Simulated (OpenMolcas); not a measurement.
# RGE2/def2-TZVP (core potential) run of InF (SMILES [F][In])

What is the vertical singlet–triplet gap of InF at RGE2/def2-TZVP (core potential)? 

Program for the calculation: OpenMolcas 26.06.

## 1. The structure to begin with

InF has 2 atoms, charge 0, and is taken as a singlet. As SMILES, `[F][In]`. Geometry: a GFN2-xTB relaxation, a rough one for these elements and not checked as a minimum.

Bond lengths: F1–In2 2.025 Å.

## 2. The energy at RGE2/def2-TZVP (core potential)

geom.xyz

```xyz
2

F      0.000000     0.000000     0.000000
In     0.000000     0.000000     2.025490
```

job.inp

```
>>> EXPORT MOLCAS_PRINT=2

&GATEWAY
 BasLib=$CurrDir
 Coord=geom.xyz
 Basis=def2-TZVP
 Group=NoSym

&SEWARD

&SCF
 KSDFT=RGE2
 PrOrbitals=0
```

The basis set def2-TZVP is read from a file made from the Basis Set Exchange's data (not shown).

On the command line:

```bash
export MOLCAS_MEM=1860
pymolcas job.inp > job.log
```

What it wrote:

```text
--- Start Module: gateway ---

                                              &GATEWAY

                       available to each process: 1.9 GB of memory, 1 thread

 Basis Set     1 Label: F.DEF2-TZVP
 Basis set is read from library:.
 basistype.tbl is not found

 Basis Set     2 Label: IN.DEF2-TZVP
 Basis set is read from library:.
 basistype.tbl is not found

++    Symmetry information:
      ---------------------

                    Character Table for C1

                             E
                    a        1  x, y, xy, Rz, z, xz, Ry, yz, Rx, I
--

++    Basis set information:
      ----------------------

      Basis set label: F.DEF2-TZVP.........

      Electronic valence basis set:
      ------------------
      Associated Effective Charge   9.000000 au
      Associated Actual Charge      9.000000 au
      Nuclear Model: Point charge

      Shell  nPrim  nBasis  Cartesian Spherical Contaminant
         s      11       5        X
         p       6       3        X
         d       2       2                 X
         f       1       1                 X

      Basis set label: IN.DEF2-TZVP....ECP.....

      Electronic valence basis set:
      ------------------
      Associated Effective Charge  21.000000 au
      Associated Actual Charge     49.000000 au
      Nuclear Model: Point charge

      Shell  nPrim  nBasis  Cartesian Spherical Contaminant
         s      10       6        X
         p       9       5        X
         d       8       3                 X
         f       2       2                 X

      Pseudo Potential specification:
      =======================================

      Number of Core Electrons:  28

      Potential  nTerms
           H       2
         s-H       4
         p-H       6
         d-H       6

      Effective Core Potential specification:
      =======================================
--

++    Molecular structure info:
      -------------------------

                    ************************************************
                    **** Cartesian Coordinates / bohr, angstrom ****
                    ************************************************

     Center  Label                x              y              z                     x              y              z
        1      F1               0.000000       0.000000       0.000000              0.000000       0.000000       0.000000
        2      IN2              0.000000       0.000000       3.827621              0.000000       0.000000       2.025490
--

            Nuclear Potential Energy             49.37792475 au

--- Stop Module: gateway /rc=_RC_ALL_IS_WELL_ ---

--- Start Module: seward ---

                                              &SEWARD

                       available to each process: 1.9 GB of memory, 1 thread

               SEWARD will generate:
                  Multipole Moment integrals up to order  2
                  Kinetic Energy integrals
                  Nuclear Attraction integrals (point charge)
                  One-Electron Hamiltonian integrals modified with ECP contributions
                  Velocity integrals
                  Pseudo Potential integrals
                  Orbital angular momentum around (  0.0000   0.0000   3.2845 )
                  Velocity quadrupole around (  0.0000   0.0000   3.2845 )
                  Two-Electron Repulsion integrals

                   Integrals are discarded if absolute value <: 1.00E-14
                   Integral cutoff threshold is set to       <: 1.00E-16

            Nuclear Potential Energy             49.37792475 au

      Basis set specifications :
      Symmetry species         a
      Basis functions           81

--- Stop Module: seward /rc=_RC_ALL_IS_WELL_ ---
--- Module seward spent 1 second ---

--- Start Module: scf ---

                                                &SCF

                       available to each process: 1.9 GB of memory, 1 thread

 ###############################################################################
 ###     Minimized-density-differences option turned off!                    ###
 ###############################################################################
++    Input section:
      --------------

      Header of the integral files:

      Cartesian coordinates in angstrom:
      -----------------------------------------------------
      No.  Label        X            Y            Z
      -----------------------------------------------------
       1   F1         0.00000000   0.00000000   0.00000000
       2   IN2        0.00000000   0.00000000   2.02549000
      -----------------------------------------------------
      Nuclear repulsion energy =   49.37792475
--

++    Orbital specifications:
      -----------------------

      Symmetry species               1
                                     a
      Frozen orbitals                0
      Occupied orbitals             15
      Secondary orbitals            66
      Deleted orbitals               0
      Total number of orbitals      81
      Number of basis functions     81
--

      Molecular charge                           0.000

      Numerical integration parameters
      --------------------------------
      Radial quadrature type:                         MHL
      Size of radial grid:                            75
      Lebedev angular grid:                           29
      Angular grid pruned with the crowding factor:  3.00E+00
                                 and fading factor:  6.00E+00
      Screening threshold for integral computation:   1.00E-11
      Radial quadrature accuracy:                     1.00E-25
      Maximum batch size:                             128
      AO values are stored on disk
      The same grid will be used for all iterations.

      DFT functional specifications
      -----------------------------
      Using Libxc version: 6.2.2
      Please cite the following reference:
      S. Lehtola, C. Steigemann, M. J.T. Oliveira, and M. A.L. Marques.,  SoftwareX 7, 1–5 (2018) doi:10.1016/j.softx.2017.11.002

      * Regularized PBE
      * Perdew, Burke & Ernzerhof SOL

++    Optimization specifications:
      ----------------------------

      SCF Algorithm: Conventional
      D(i)-D(i-1) density differences are used
      Number of density matrices in core                 5
      Maximum number of NDDO SCF iterations            400
      Maximum number of HF SCF iterations              400
      Threshold for SCF energy change             1.00E-09
      Threshold for density matrix                1.00E-04
      Threshold for Fock matrix                   1.50E-04
      Threshold for linear dependence             1.00E-09
      Threshold at which DIIS is turned on        1.50E-01
      Maximum depth in the DIIS procedure                5
      Maximum depth in the BFGS Hessian update          30
      Threshold at which QNR/C2DIIS is turned on  7.50E-02
      Threshold for Norm(delta) (QNR/C2DIIS)      1.00E-03
      All orbitals punched on: SCFORB
--

      Input vectors read from INPORB
      Orbital file label: *Guess orbitals

++ Convergence information
                                   RGE2       iterations: Energy and convergence statistics

Iter     Tot. RGE2       One-elec.       Two-elec.     Energy      Max Dij or  Max Fij      DNorm      TNorm      AccCon     Time
         Energy          Energy          Energy        Change      Delta Norm                                                in Sec.
   1  -258.000301445  -568.548292854   261.170066663   0.00E+00    6.68E-01*   1.39E+01*    8.20E+01   1.54E+02   None         0.
   2  -281.279026554  -580.843640616   250.186689317  -2.33E+01*   5.92E-01*   8.98E-01*    5.90E+01   1.46E+02   EDIIS        0.
   3  -224.503433932  -532.214055300   258.332696622   5.68E+01*   4.09E-01*   5.45E-01*    1.50E+01   1.56E+02   EDIIS        0.
   4  -285.994376268  -620.398253124   285.025952110  -6.15E+01*   3.30E-01*   4.59E-01*    5.17E+00   1.61E+02   EDIIS        0.
   5  -289.217068310  -590.631751806   252.036758750  -3.22E+00*   3.19E-01*   2.10E-01*    5.60E+00   1.51E+02   EDIIS        0.
   6  -289.264916390  -609.657296052   271.014454916  -4.78E-02*   2.36E-01*   1.03E-01*    6.86E+00   1.56E+02   EDIIS        0.
   7  -289.553807050  -598.705624938   259.773893143  -2.89E-01*   3.40E-01*   5.75E-02*    1.27E+00   1.53E+02   EDIIS        0.
   8  -289.419601242  -604.191626032   265.394100044   1.34E-01*   1.39E-01*   3.72E-02*    1.18E+00   1.55E+02   EDIIS        0.
   9  -289.572382783  -601.604266559   262.653959030  -1.53E-01*   7.30E-02*   1.46E-02*    3.92E-01   1.54E+02   c2DIIS       0.
  10  -289.584734223  -599.949514073   260.986855105  -1.24E-02*   1.22E-01*   1.74E-02*    2.20E-01   1.54E+02   QNRc2DIIS    0.
  11  -289.568571222  -601.705588691   262.759092723   1.62E-02*   7.28E-02*   5.14E-02*    3.81E-01   1.54E+02   QNRc2DIIS    0.
  12  -289.587148520  -600.497292618   261.532219353  -1.86E-02*   2.17E-02*   4.79E-03*    2.44E-01   1.54E+02   QNRc2DIIS    0.
  13  -289.587573441  -600.489564816   261.524066630  -4.25E-04*   5.01E-03*   1.46E-03*    5.17E-02   1.54E+02   QNRc2DIIS    0.
  14  -289.587605048  -600.455142203   261.489612410  -3.16E-05*   4.72E-04    3.79E-04*    1.43E-02   1.54E+02   QNRc2DIIS    0.
  15  -289.587606059  -600.455492022   261.489961218  -1.01E-06*   1.25E-03*   2.73E-04*    1.42E-03   1.54E+02   QNRc2DIIS    0.
  16  -289.587607168  -600.452109739   261.486577825  -1.11E-06*   1.96E-05    1.10E-05     3.24E-03   1.54E+02   QNRc2DIIS    0.
  17  -289.587607169  -600.452111184   261.486579269  -7.72E-10    8.49E-06    4.32E-06     1.27E-04   1.54E+02   QNRc2DIIS    0.

       Convergence after  17 Iterations
--

 *****************************************************************************************************************************
 *                                             SCF/KS-DFT Program, Final results                                             *
 *                                                       Final Results                                                       *
 *****************************************************************************************************************************

::    Total KS-DFT energy                            -289.5876071689
      One-electron energy                            -600.4521111837
      Two-electron energy                             261.4865792693
      Nuclear repulsion energy                         49.3779247455
      Kinetic energy (interpolated)                   172.1521171642
      Virial theorem                                    1.6821611720
      Total spin, S(S+1)                                0.0000000000
      Total spin, S                                     0.0000000000
      Max non-diagonal density matrix element           0.0000069951
      Max non-diagonal Fock matrix element              0.0000018978

      No orbitals printed

++    Molecular charges:
      ------------------

      Mulliken charges per centre
      ---------------------------

                F1      IN2
      Total    9.4809 20.5191

      N-E     -0.4809  0.4809

      Total electronic charge=   30.000000

      Total            charge=   -0.000000
--

++    Molecular properties:
      ---------------------

      Charge (e):
                      =   -0.0000
      Dipole Moment (debye):
      Origin of the operator (angstrom)=    0.0000    0.0000    1.7381
                   X=  1.0545E-15               Y=  1.7111E-15               Z=  3.1762E+00           Total=  3.1762E+00
      Quadrupole Moment (debye*angstrom):
      Origin of the operator (angstrom)=    0.0000    0.0000    1.7381
                  XX= -2.5328E+01              XY=  2.8323E-12              XZ=  1.4135E-15              YY= -2.5328E+01
                  YZ=  2.4948E-15              ZZ= -3.4686E+01
      In traceless form (debye*angstrom)
                  XX=  4.6786E+00              XY=  4.2484E-12              XZ=  2.1203E-15              YY=  4.6786E+00
                  YZ=  3.7422E-15              ZZ= -9.3571E+00
--

--- Stop Module: scf /rc=_RC_ALL_IS_WELL_ ---
--- Module scf spent 3 seconds ---

.##################.
.# Happy landing! #.
.##################.

    Timing: Wall=5.44 User=4.12 System=1.31
```

It took 5.7 s on 1 thread of Arm Neoverse V1, shared host; peak memory 0.45 GiB.

(Part 1 of 2 ends here.)
